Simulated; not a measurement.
**Al4NiPt3: from a guess to a relaxed structure**

Where does this trial cell of Al4NiPt3 go when cell and atoms are let free?

Computed with an electronic-structure code (DFT PBE, scalar-relativistic, plane waves, PAW, unless a step's input says otherwise).

### 1 Starting point

Symmetry: P4/mmm, No. 123, tetragonal system. The conventional cell has a = 4.404 Å, b = 4.404 Å, c = 6.229 Å, α = 90.00°, β = 90.00°, γ = 90.00°. Al (site symmetry 2mm) has 2 Ni at 2.70 Å and 6 Pt at 2.70 Å as nearest neighbours. Ni (site symmetry 4/mmm) has 8 Al at 2.70 Å as nearest neighbours. Around Pt (site symmetry 4/mmm) lie 8 Al at 2.70 Å.

Coordinates:

```
Al Ni Pt
1.0
     4.40444    0.00000    0.00000
     0.00000    4.40444    0.00000
     0.00000    0.00000    6.22882
Al Ni Pt
4 1 3
Direct
  0.50000 0.00000 0.25000
  0.00000 0.50000 0.25000
  0.50000 0.00000 0.75000
  0.00000 0.50000 0.75000
  0.00000 0.00000 0.50000
  0.00000 0.00000 0.00000
  0.50000 0.50000 0.00000
  0.50000 0.50000 0.50000
```

The start is an ordering of an alloy on its end members' structure types: elements ordered on the sites of the AlNi type, Ni/Pt on Ni (P4/mmm, No. 123).

### 2 The guess as it stands, on a coarse mesh

Input file input.yaml:

```yaml
crystal:
  lattice:
    - [4.40443951, 0.0, 0.0]
    - [0.0, 4.40443951, 0.0]
    - [0.0, 0.0, 6.22881809]
  atoms:
    - { symbol: Al, position: [0.5, 0.0, 0.25] }
    - { symbol: Al, position: [0.0, 0.5, 0.25] }
    - { symbol: Al, position: [0.5, 0.0, 0.75] }
    - { symbol: Al, position: [0.0, 0.5, 0.75] }
    - { symbol: Ni, position: [0.0, 0.0, 0.5], spin: 2.0 }
    - { symbol: Pt, position: [0.0, 0.0, 0.0] }
    - { symbol: Pt, position: [0.5, 0.5, 0.0] }
    - { symbol: Pt, position: [0.5, 0.5, 0.5] }
basis:
  ecutwfc: 420
kpoints:
  mp_grid: { grid: [4, 4, 4] }
hamiltonian:
  xc: pbe
scf:
  occupations: { method: gaussian, width: 0.1 }
  lower_state_search: "off"
output:
  forces: true
  stress: true
  eigenvalues: true
  populations: true
magnetization:
  spin_polarized: true
```

Run with:

```sh
> dft run input.yaml --threads 1 --pin off --max-ram 2560MiB --backend cpu --events-out ev --progress --plain --runs-dir out
```

The program printed (excerpt; [...] marks lines left out):

```text
Warning: RAYON_NUM_THREADS=1 ignored (pool sized by the plan → 1); use --threads N
[...]
Pseudopotentials: kind: paw
Pseudopotential: Al, paw, valence charge 3, recommended cutoff 420 eV (normal), Al.paw
Pseudopotential: Ni, paw, valence charge 18, recommended cutoff 420 eV (normal), Ni.paw
Pseudopotential: Pt, paw, valence charge 18, recommended cutoff 420 eV (normal), Pt.paw
Functional definition: PBE
[...]
Crystal: 8 atoms, lattice volume = 120.833 Å³
Basis set: ecut = 420 eV, 2405 PW (Γ), exchange–correlation on 60×60×90 points (8 copies of the dense FFT grid, shifted against one another)
Bands: 52, of which v1, the nominal top of the filled ones, is band 42 counted from 1 (41 counted from 0)
Symmetry: 16 space group operations
Space group: P4/mmm (ITA 123), of the structure as read, at distance tolerance 4.9e-5 Å
[...]
WARN: the starting moments were not kept: the SCF closed with an absolute magnetisation of 6.3e-6 μB, where they sum to 2 μB in size (1 site). That is at most 0.1 of that sum. Measured as dr2_m measures the in/out step, that magnetisation stands 3.7e-12 eV from none, at or under the [...]
  atom   3  Al     0.00000000     0.00000000    -0.46887571
  atom   4  Al     0.00000000     0.00000000    -0.46887571
  atom   5  Ni    -0.00000000    -0.00000000     0.00000000
  atom   6  Pt    -0.00000000    -0.00000000     0.00000000
  atom   7  Pt     0.00000000    -0.00000000     0.00000000
  atom   8  Pt     0.00000000     0.00000000     0.00000000
[...]
--- Stress (GPa, compression-positive) ---
       -9.936752       0.000000       0.000000
        0.000000      -9.936752       0.000000
        0.000000       0.000000      -9.279224
  P = ⅓ Tr σ = -9.7176 GPa (-97.176 kbar)
--- Band table (eV; the first three rows and the last of 36) ---
[...]
--- Löwdin populations: 8 sites ---
  site symbol       q [e]    m [muB]
     0     Al      3.1779    -0.0000
     1     Al      3.1779    -0.0000
     2     Al      3.1779    -0.0000
     3     Al      3.1779    -0.0000
     4     Ni     17.4803    -0.0000
     5     Pt     17.7311    -0.0000
     6     Pt     17.7305    -0.0000
     7     Pt     17.7415    -0.0000
  spilling = 0.007202 (of n_electrons = 84.000000)
```

Run time: 65 s. Hardware: 1 thread of Intel Xeon at 2.50GHz (Skylake/Cascade Lake), shared host; peak memory 0.51 GiB.

By site:

```csv
atom,Löwdin electrons
Al1,3.18
Al2,3.18
Al3,3.18
Al4,3.18
Ni5,17.48
Pt6,17.73
Pt7,17.73
Pt8,17.74
```

The Löwdin counts miss 0.61 of the 84 electrons, which the atomic orbitals do not span, so they are no charges.

Read-out: pressure -9.7 GPa, largest force 0.47 eV/Å, gap on this mesh none (metal). A guess like this is first relaxed loosely on the coarse mesh.

### 3 Rough relaxation on the coarse mesh

Edit input.yaml of step 2 so:

```diff
@@ -30 +30,6 @@
   spin_polarized: true
+relax:
+  adjacent_minimum: "off"
+  f_tol: 0.04
+  max_steps: 70
+  cell: { stress_tol: 0.4 }
```

Run with:

```sh
> dft run input.yaml --threads 1 --pin off --max-ram 2560MiB --backend cpu --events-out ev --progress --plain --runs-dir out
```

The program printed:

```text
Warning: RAYON_NUM_THREADS=1 ignored (pool sized by the plan → 1); use --threads N
Engine: dft, x86_64-unknown-linux-gnu
Pseudopotentials: kind: paw
Pseudopotential: Al, paw, valence charge 3, recommended cutoff 420 eV (normal), Al.paw
Pseudopotential: Ni, paw, valence charge 18, recommended cutoff 420 eV (normal), Ni.paw
Pseudopotential: Pt, paw, valence charge 18, recommended cutoff 420 eV (normal), Pt.paw
Functional definition: PBE
  parameter kappa = 0.804
  parameter beta = 0.06672455060314922
  exchange = pbe_x(kappa = kappa, mu = beta*pi^2/3)
  correlation = pbe_c(beta = beta)
Crystal: 8 atoms, lattice volume = 120.833 Å³
Basis set: ecut = 420 eV, 2405 PW (Γ), exchange–correlation on 60×60×90 points (8 copies of the dense FFT grid, shifted against one another)
Bands: 52, of which v1, the nominal top of the filled ones, is band 42 counted from 1 (41 counted from 0)
Symmetry: 16 space group operations
Space group: P4/mmm (ITA 123), of the structure as read, at distance tolerance 4.9e-5 Å
Magnetic group: BNS 123.339 (UNI 999), of the structure as read, at distance tolerance 4.9e-5 Å
k-points: 18 of 64
Non-local potential: Al, projectors of the file, l = 0: 2, l = 1: 2, l = 2: 1
Non-local potential: Ni, projectors of the file, l = 0: 3, l = 1: 2, l = 2: 3, l = 3: 1
Non-local potential: Pt, projectors of the file, l = 0: 3, l = 1: 2, l = 2: 2, l = 3: 1
PAW form: soft (Blöchl's): semilocal exchange-correlation on the pseudo side does not see the compensation charge
PAW one-centre angular grid: Al, 110 points (default); XC on 64 Gauss nodes
PAW one-centre angular grid: Ni, 590 points (default); XC on 64 Gauss nodes
PAW one-centre angular grid: Pt, 590 points (default); XC on 64 Gauss nodes
Initial density: superposition of atomic densities (chi_scale 0.1, normalization cell, long waves kept (reshape's long-wave potential 0.09 eV rms))
Starting moments: Σ|m| = 2 μB on 1 of 8 sites
Initial wavefunctions: pseudopotential atomic-orbital guess
Functional: x = pbe(κ = 0.804, μ = 0.2195149727645171), c = pbe(β = 0.06672455060314922)
SCF iter   1: F=—  HF=-45579.035844 eV  |F-HF|=—  |Δ(HF+E_count)|=         —  Δρ=1.96e-1 (↑6.66e-2 ↓1.96e-1)  dr2=9.46e1  dr2_m=7.27e0  M=0.111 μB ∫|m|=0.159 μB  β_m=0.30  ethr=3.10e-3  ⟨swp⟩=8.5  Hψ=7524  notcnv=0
preconditioner: auto → Kerker (q_TF=auto, 2.568 Å⁻¹)  [metal: Δε(μ)=0.032 eV  Ē_g=7.947 eV  σ=0.100 eV  W_gap=0.17  n_scr=36 (ndim 8)  ℏωp=24.4 eV  f_vac=0.000  D(μ)=3.25/eV (n_scr^D=20)]
spin=Collinear: Kerker preconditioning applied to the charge; magnetization (m = ρ↑ − ρ↓) channel mixes plain (no charge-response kernel on spin).
SCF iter   2: F=—  HF=-45566.998842 eV  |F-HF|=—  |Δ(HF+E_count)|=    1.20e1  Δρ=7.84e-2 (↑6.66e-2 ↓7.84e-2)  dr2=9.39e0  dr2_m=5.09e0  M=0.181 μB ∫|m|=0.508 μB  β_m=0.30  ethr=3.10e-3  ⟨swp⟩=4.0  Hψ=4738  notcnv=0  defer=126
SCF iter   3: F=—  HF=-45565.401862 eV  |F-HF|=—  |Δ(HF+E_count)|=    1.60e0  Δρ=6.51e-2 (↑6.51e-2 ↓6.33e-2)  dr2=2.90e0  dr2_m=4.31e0  M=0.337 μB ∫|m|=0.651 μB  β_m=0.30  ethr=3.10e-3  ⟨swp⟩=2.3  Hψ=2812  notcnv=0  defer=147
SCF iter   4: F=—  HF=-45564.825452 eV  |F-HF|=—  |Δ(HF+E_count)|=   5.76e-1  Δρ=5.97e-2 (↑5.97e-2 ↓4.32e-2)  dr2=6.01e-1  dr2_m=2.84e0  M=0.614 μB ∫|m|=0.951 μB  β_m=0.30  ethr=3.10e-3  ⟨swp⟩=2.3  Hψ=3641  notcnv=0  defer=152
SCF iter   5: F=—  HF=-45565.055569 eV  |F-HF|=—  |Δ(HF+E_count)|=   2.30e-1  Δρ=6.03e-2 (↑3.40e-2 ↓6.03e-2)  dr2=9.84e-1  dr2_m=2.45e0  M=0.410 μB ∫|m|=0.668 μB  β_m=0.30  ethr=7.15e-4  ⟨swp⟩=2.1  Hψ=3400  notcnv=0  defer=152
Mixer restart at iter 5: flushing history
spin-set hold released at iteration 5 (the charge has settled, or the pull on large starting moments outlasts its swing): the magnetisation degrees of freedom join the quasi-Newton model from the next iteration; the mixer history was flushed
SCF iter   6: F=—  HF=-45565.202523 eV  |F-HF|=—  |Δ(HF+E_count)|=   1.47e-1  Δρ=4.55e-2 (↑4.55e-2 ↓9.19e-3)  dr2=2.62e0  dr2_m=4.43e-1  M=0.788 μB ∫|m|=1.000 μB  β_m=0.33  ethr=7.15e-4  ⟨swp⟩=2.6  Hψ=3440  notcnv=0  defer=152
SCF iter   7: F=—  HF=-45565.426808 eV  |F-HF|=—  |Δ(HF+E_count)|=   2.24e-1  Δρ=6.69e-2 (↑1.01e-2 ↓6.69e-2)  dr2=3.82e0  dr2_m=1.57e0  M=0.226 μB ∫|m|=0.418 μB  β_m=0.10  ethr=7.15e-4  ⟨swp⟩=2.2  Hψ=3817  notcnv=0  defer=152
SCF iter   8: F=—  HF=-45565.192081 eV  |F-HF|=—  |Δ(HF+E_count)|=   2.35e-1  Δρ=2.93e-2 (↑1.92e-2 ↓2.93e-2)  dr2=2.50e-1  dr2_m=6.45e-1  M=0.393 μB ∫|m|=0.534 μB  β_m=0.42  ethr=7.15e-4  ⟨swp⟩=2.0  Hψ=3170  notcnv=0  defer=152
SCF iter   9: F=—  HF=-45565.315603 eV  |F-HF|=—  |Δ(HF+E_count)|=   1.24e-1  Δρ=3.05e-2 (↑2.71e-3 ↓3.05e-2)  dr2=1.25e0  dr2_m=2.39e-1  M=0.212 μB ∫|m|=0.298 μB  β_m=0.66  ethr=2.98e-4  ⟨swp⟩=1.5  Hψ=2045  notcnv=0  defer=152
SCF iter  10: F=—  HF=-45565.296025 eV  |F-HF|=—  |Δ(HF+E_count)|=   1.96e-2  Δρ=2.13e-2 (↑2.74e-3 ↓2.13e-2)  dr2=7.11e-1  dr2_m=1.07e-1  M=0.198 μB ∫|m|=0.243 μB  β_m=0.83  ethr=2.98e-4  ⟨swp⟩=1.9  Hψ=2188  notcnv=0  defer=152
SCF iter  11: F=—  HF=-45565.284070 eV  |F-HF|=—  |Δ(HF+E_count)|=   1.20e-2  Δρ=1.73e-2 (↑2.14e-3 ↓1.73e-2)  dr2=4.63e-1  dr2_m=7.34e-2  M=0.195 μB ∫|m|=0.223 μB  β_m=0.66  ethr=2.98e-4  ⟨swp⟩=1.0  Hψ=1940  notcnv=0  defer=152
SCF iter  12: F=—  HF=-45565.269176 eV  |F-HF|=—  |Δ(HF+E_count)|=   1.49e-2  Δρ=9.37e-3 (↑1.05e-3 ↓9.37e-3)  dr2=1.25e-1  dr2_m=2.44e-2  M=0.169 μB ∫|m|=0.179 μB  β_m=0.72  ethr=2.98e-4  ⟨swp⟩=1.3  Hψ=1760  notcnv=0  defer=152
SCF iter  13: F=—  HF=-45565.266490 eV  |F-HF|=—  |Δ(HF+E_count)|=   2.69e-3  Δρ=1.33e-3 (↑1.03e-3 ↓1.33e-3)  dr2=5.21e-4  dr2_m=1.45e-3  M=0.096 μB ∫|m|=0.097 μB  β_m=0.86  ethr=1.49e-4  ⟨swp⟩=1.4  Hψ=1975  notcnv=0  defer=152
SCF iter  14: F=—  HF=-45565.267197 eV  |F-HF|=—  |Δ(HF+E_count)|=   7.07e-4  Δρ=6.83e-4 (↑3.86e-4 ↓6.83e-4)  dr2=4.57e-4  dr2_m=2.67e-4  M=0.051 μB ∫|m|=0.052 μB  β_m=0.93  ethr=6.20e-7  ⟨swp⟩=2.2  Hψ=2850  notcnv=0  defer=152
SCF iter  15: F=—  HF=-45565.267381 eV  |F-HF|=—  |Δ(HF+E_count)|=   1.84e-4  Δρ=3.74e-4 (↑3.74e-4 ↓2.31e-4)  dr2=4.29e-4  dr2_m=3.21e-5  M=0.018 μB ∫|m|=0.018 μB  β_m=0.86  ethr=5.44e-7  ⟨swp⟩=2.0  Hψ=2734  notcnv=0  defer=152
SCF iter  16: F=—  HF=-45565.267394 eV  |F-HF|=—  |Δ(HF+E_count)|=   1.25e-5  Δρ=3.74e-4 (↑3.67e-4 ↓3.74e-4)  dr2=6.46e-4  dr2_m=1.55e-6  M=0.001 μB ∫|m|=0.002 μB  β_m=0.90  ethr=5.10e-7  ⟨swp⟩=2.0  Hψ=2270  notcnv=0  defer=152
SCF iter  17: F=—  HF=-45565.267360 eV  |F-HF|=—  |Δ(HF+E_count)|=   3.32e-5  Δρ=1.07e-4 (↑6.46e-5 ↓1.07e-4)  dr2=7.98e-6  dr2_m=7.36e-6  M=-0.007 μB ∫|m|=0.007 μB  β_m=0.95  ethr=5.10e-7  ⟨swp⟩=1.7  Hψ=1830  notcnv=0  defer=152
SCF iter  18: F=—  HF=-45565.267422 eV  |F-HF|=—  |Δ(HF+E_count)|=   6.18e-5  Δρ=5.81e-5 (↑5.13e-5 ↓5.81e-5)  dr2=1.08e-5  dr2_m=2.90e-8  M=-0.000 μB ∫|m|=0.000 μB  β_m=0.77  ethr=9.50e-9  ⟨swp⟩=2.0  Hψ=2943  notcnv=0  defer=152
SCF iter  19: F=—  HF=-45565.267421 eV  |F-HF|=—  |Δ(HF+E_count)|=   6.96e-7  Δρ=2.79e-5 (↑2.79e-5 ↓2.64e-5)  dr2=3.41e-6  dr2_m=6.45e-9  M=-0.000 μB ∫|m|=0.000 μB  β_m=0.68  ethr=9.50e-9  ⟨swp⟩=2.0  Hψ=1984  notcnv=0  defer=152
SCF iter  20: F=—  HF=-45565.267421 eV  |F-HF|=—  |Δ(HF+E_count)|=   1.03e-7  Δρ=1.65e-5 (↑1.50e-5 ↓1.65e-5)  dr2=1.17e-6  dr2_m=2.63e-9  M=0.000 μB ∫|m|=0.000 μB  β_m=0.76  ethr=4.06e-9  ⟨swp⟩=1.0  Hψ=1720  notcnv=0  defer=152
iter 21 did not close the SCF: its close was put off for a magnetic moment that had not settled (scf_convergence_deferred on its scf_iter line)
SCF iter  21: F=-45565.267421 eV  HF=-45565.267421 eV  |F-HF|=6.71e-9  |Δ(HF+E_count)|=   5.73e-8  Δρ=1.53e-6 (↑9.19e-7 ↓1.53e-6)  dr2=6.73e-9  dr2_m=3.62e-10  M=0.000 μB ∫|m|=0.000 μB  β_m=0.81  ethr=1.19e-10  ⟨swp⟩=10.6  Hψ=8095  notcnv=0
SCF iter  22: F=-45565.267421 eV  HF=-45565.267421 eV  |F-HF|=4.37e-10  |Δ(HF+E_count)|=  4.66e-10  Δρ=2.39e-7 (↑2.39e-7 ↓2.13e-7)  dr2=5.12e-10  dr2_m=9.68e-12  M=-0.000 μB ∫|m|=0.000 μB  ethr=8.01e-12  ⟨swp⟩=1.6  Hψ=4015  notcnv=0
WARN: the starting moments were not kept: the SCF closed with an absolute magnetisation of 6.3e-6 μB, where they sum to 2 μB in size (1 site). That is at most 0.1 of that sum. Measured as dr2_m measures the in/out step, that magnetisation stands 3.5e-12 eV from none, at or under the dr2_threshold of 1.0e-7 eV: it is no larger than a step whose dr2_m would equal this threshold. The system may hold no moment; this SCF shows only that its start led to no more than that. To try another start: raise the starting moments (crystal.atoms[].spin, magnetization.per_species, magnetization.initial_magnetization, or on a non-collinear deck that types none of these the spinor_matrix: blocks that start its atoms; where the total moment is fixed, keep their sum and leave initial_magnetization as it is; typed ones take the place of any that the run laid by itself, positive ones on a crystal's lanthanoids without a Hubbard term where scf.initial_density.shell_occupations: [] is typed) or, if the notice of its spin-set hold's release reads "site moments contracting" or "site moments show no strong build", lengthen the hold (scf.mixing.spin_hold: { on: { confirm: 4 } }). Each may lead to a state that holds a moment. A second SCF, from the converged charge density, with the starting moments and any scf.initial_density.shell_occupations laid on it anew, would have followed, and was not run: the deck does not ask for one (magnetization.retry_lost_moments is false, the default). To let it run, set magnetization.retry_lost_moments: true and run the deck again, where that key's refused combinations let it; where memory then withholds it, that run's warning says so.
SCF 1 converged in 22 iterations: F = -45565.267421 eV  dr2 = 5.12e-10
relax step   1: F+E_penalty+E_count = -45565.26742127 eV  Δ(F+E_penalty+E_count) = +0.000e0 eV  max|allowed force component| = 4.689e-1 eV/Å  Δτ_max = 0.0000 Å  P = -9.718 GPa  Ω = 120.833 Å³  (22 SCF iters, dr2 threshold 1.00e-7 eV, accepted)
[... 24 lines left out ...]
relax step   2: F+E_penalty+E_count = -45565.49179853 eV  Δ(F+E_penalty+E_count) = -2.244e-1 eV  max|allowed force component| = 7.036e-2 eV/Å  Δτ_max = 0.0593 Å  P = +7.776 GPa  Ω = 108.656 Å³  energy of the carried Pulay correction = +4.926e-3 eV  (13 SCF iters, dr2 threshold 8.00e-7 eV, accepted)
[... 21 lines left out ...]
relax step   3: F+E_penalty+E_count = -45565.59072523 eV  Δ(F+E_penalty+E_count) = -9.893e-2 eV  max|allowed force component| = 7.341e-2 eV/Å  Δτ_max = 0.0047 Å  P = -0.727 GPa  Ω = 113.503 Å³  energy of the carried Pulay correction = +2.904e-3 eV  (12 SCF iters, dr2 threshold 8.00e-7 eV, accepted)
[... 17 lines left out ...]
relax step   4: F+E_penalty+E_count = -45565.59314069 eV  Δ(F+E_penalty+E_count) = -2.415e-3 eV  max|allowed force component| = 1.118e-2 eV/Å  Δτ_max = 0.0059 Å  P = -0.041 GPa  Ω = 113.039 Å³  energy of the carried Pulay correction = +3.094e-3 eV  (9 SCF iters, dr2 threshold 8.00e-7 eV, accepted)
[... 13 lines left out ...]
relax step   5: F+E_penalty+E_count = -45565.59022812 eV  Δ(F+E_penalty+E_count) = +2.913e-3 eV  max|allowed force component| = 1.106e-2 eV/Å  Δτ_max = 0.0000 Å  P = -0.049 GPa  Ω = 113.039 Å³  stress off target by 6.49e-2 GPa  SCF on the basis re-selected at this cell (its energy is not comparable with the rows above)  (7 SCF iters)
basis re-selected at this cell: Δ(F+E_penalty+E_count) = +2.913e-3 eV, ΔP = -0.009 GPa vs the last step (what re-selecting the basis moved, of the pressure what is left beyond the Pulay correction that the steps carried, after the strain that the cell walked since its last selection, with what the two solves' SCF thresholds leave and, on support functions, any second-order correction that the steps lacked; it is no measure of the basis error at this ecutwfc). This SCF's stress stands 6.49e-2 GPa from its target on what of the cell is left free (relax.cell.stress_tol is 4.00e-1 GPa) and its largest allowed force component is 1.11e-2 eV/Å (relax.f_tol is 4.00e-2 eV/Å): within both
SCF converged after 7 iterations
Magnetization: 0.0000 μB (42.0000 up, 42.0000 down)
Absolute magnetization: 0.0000 μB (∫|ρ↑−ρ↓|, with the PAW one-centre terms)
Spin contamination: 0.0000 ħ² per cell (⟨S²⟩ above its minimum at these occupations)
Per-site moments (μB) at R_I (Å): [(1.4015675394612216e-8, 1.0739855478338132), (1.4015675401389849e-8, 1.0739855478338132), (1.4015675391197672e-8, 1.0739855478338132), (1.4015675383352632e-8, 1.0739855478338132), (8.137841168137778e-7, 1.0739855478338132), (5.642575752530082e-8, 1.1027489960387564), (4.6789390267141865e-8, 1.1027489960387564), (1.3326843097899332e-7, 1.0739855478338132)]
Free energy (F): -45565.590228 eV
Harris-Foulkes:  -45565.590228 eV  (|F-HF|=2.91e-11)
Internal energy: -45565.570693 eV  (E = F + TS)
E sigma→0 (E₀):  -45565.580460 eV
Entropy (-TS):   -0.019535 eV (-2.442 meV/atom)
Fermi energy:    16.180398 eV
--- Per-component energies (eV) ---
  E_band       = -991.735333
  E_kinetic    = 2304.018676
  E_local      = -10972.989241  (includes V_loc(G=0)·N_el)
  E_nonlocal   = 1275.702526
  E_hartree    = 4481.496815
  E_xc         = -1036.177055
  E_vxc        = -1143.283252  (∫ρ·V_xc dr)
  E_paw        = -31867.363311  (= ΣΔE_a)
  E_vpaw       = -1418.178344  (= ΣTr[D̂ρ^β])
  E_aug_tail   = 0.001108  (compensation charges beyond the density's cutoff)
  E_ewald      = -9750.260210
  E_smearing   = -0.019535  (= −TS)
  E_closure    = 0.000000  (closes the sum)
  Σ components = -45565.590228   (vs F -45565.590228, Δ=0.00e0)
--- Forces (eV/Å), atoms counted from 1 ---
  atom   1  Al     0.00000000     0.00000000     0.01105687
  atom   2  Al     0.00000000     0.00000000     0.01105687
  atom   3  Al     0.00000000     0.00000000    -0.01105687
  atom   4  Al     0.00000000     0.00000000    -0.01105687
  atom   5  Ni     0.00000000     0.00000000     0.00000000
  atom   6  Pt     0.00000000     0.00000000     0.00000000
  atom   7  Pt    -0.00000000    -0.00000000     0.00000000
  atom   8  Pt    -0.00000000    -0.00000000     0.00000000
  max |Σ_I F_I| component: 3.47e-18 eV/Å
--- Stress (GPa, compression-positive) ---
       -0.041788       0.000000       0.000000
        0.000000      -0.041788       0.000000
        0.000000       0.000000      -0.064900
  P = ⅓ Tr σ = -0.0495 GPa (-0.495 kbar)
--- Band table (eV; the first three rows and the last of 36) ---
  k-point 0 ↑: bands = ["-86.7754", "-82.8143", "-82.7398", "-82.6903", "-47.2250", "-47.1821", "-47.1821", "-37.0784", "-37.0691", "-37.0691", "-37.0074", "-37.0074", "-36.9929", "-36.9452", "-36.9157", "-36.9157", "4.7678", "8.3287", "8.8901", "9.1432", "10.0520", "10.0520", "10.2489", "10.5335", "10.7177", "11.7567", "11.9674", "12.2450", "12.2450", "13.0135", "13.0135", "13.2403", "13.2403", "13.8150", "14.4742", "14.4742", "14.6302", "15.0012", "15.0134", "15.2704", "15.3710", "17.3901", "17.5608", "18.0370", "18.0841", "18.0841", "19.3877", "20.1174", "20.5874", "20.5874", "21.6858", "21.6858"]
[... 3 lines left out ...]
--- Relaxed structure (4 steps of the walk, 4 accepted, 1 SCFs on fresh bases) ---
  F+E_penalty+E_count = -45565.59022812 eV   max|allowed force component| = 1.106e-2 eV/Å   (the final SCF, on the basis selected at the relaxed cell)
  cell:  # Å, volume = 113.0392 Å³
    - [4.284902338015055, 8.579042593272889e-35, 0.0]
    - [8.579042593272889e-35, 4.284902338015055, 0.0]
    - [0.0, 0.0, 6.156687481278128]
  atoms:
    - { symbol: Al, position: [0.5, 3.416173080902478e-37, 0.2597074305988266] }
    - { symbol: Al, position: [1.3363823550460978e-51, 0.5, 0.2597074305988266] }
    - { symbol: Al, position: [0.5, 3.416173080902478e-37, 0.7402925694011734] }
    - { symbol: Al, position: [1.3363823550460978e-51, 0.5, 0.7402925694011734] }
    - { symbol: Ni, position: [-1.708086540451237e-35, -2.0497038485414844e-36, 0.5] }
    - { symbol: Pt, position: [4.782642313263464e-36, 3.416173080902474e-37, -2.436871681830904e-19] }
    - { symbol: Pt, position: [0.5, 0.5, -2.436871681830904e-19] }
    - { symbol: Pt, position: [0.5, 0.5, 0.5] }
--- Löwdin populations: 8 sites ---
  site symbol       q [e]    m [muB]
     0     Al      3.1758     0.0000
     1     Al      3.1758     0.0000
     2     Al      3.1758     0.0000
     3     Al      3.1758     0.0000
     4     Ni     17.4964     0.0000
     5     Pt     17.7188     0.0000
     6     Pt     17.7209     0.0000
     7     Pt     17.7323     0.0000
  spilling = 0.007479 (of n_electrons = 84.000000)
```

It took 3.9 min on 1 thread of Intel Xeon at 2.50GHz (Skylake/Cascade Lake), shared host; peak memory 0.54 GiB.

The steps of the relaxation:

```csv
step,E - E(step 1) (eV/cell),largest force component (eV/Å),pressure (GPa),volume (Å³)
1,0.0000,0.4689,-9.72,120.83
2,-0.2244,0.0704,7.78,108.66
3,-0.3233,0.0734,-0.73,113.50
4,-0.3257,0.0112,-0.04,113.04
5,-0.3228,0.0111,-0.05,113.04
```

Step 1 is the start. Step 5 repeats the geometry before it on a plane-wave basis chosen anew for that cell, so its energy need not be comparable with the rows above.

|  | before | after | change |
| --- | --- | --- | --- |
| a (Å) | 4.404 | 4.285 | -2.7 % |
| b (Å) | 4.404 | 4.285 | -2.7 % |
| c (Å) | 6.229 | 6.157 | -1.2 % |
| volume (Å³/atom) | 15.10 | 14.13 | -6.5 % |
| shortest distance (Å) | 2.697 | 2.604 | -3.5 % |
| space group (0.01 Å) | P4/mmm | P4/mmm | same |

The run keeps the 16 symmetry operations of the start, so it could not have lowered the symmetry.

Site by site:

```csv
atom,Löwdin electrons
Al1,3.18
Al2,3.18
Al3,3.18
Al4,3.18
Ni5,17.50
Pt6,17.72
Pt7,17.72
Pt8,17.73
```

The Löwdin counts miss 0.63 of the 84 electrons, which the atomic orbitals do not span, so they are no charges.

(Continued in part 2 of 2.)
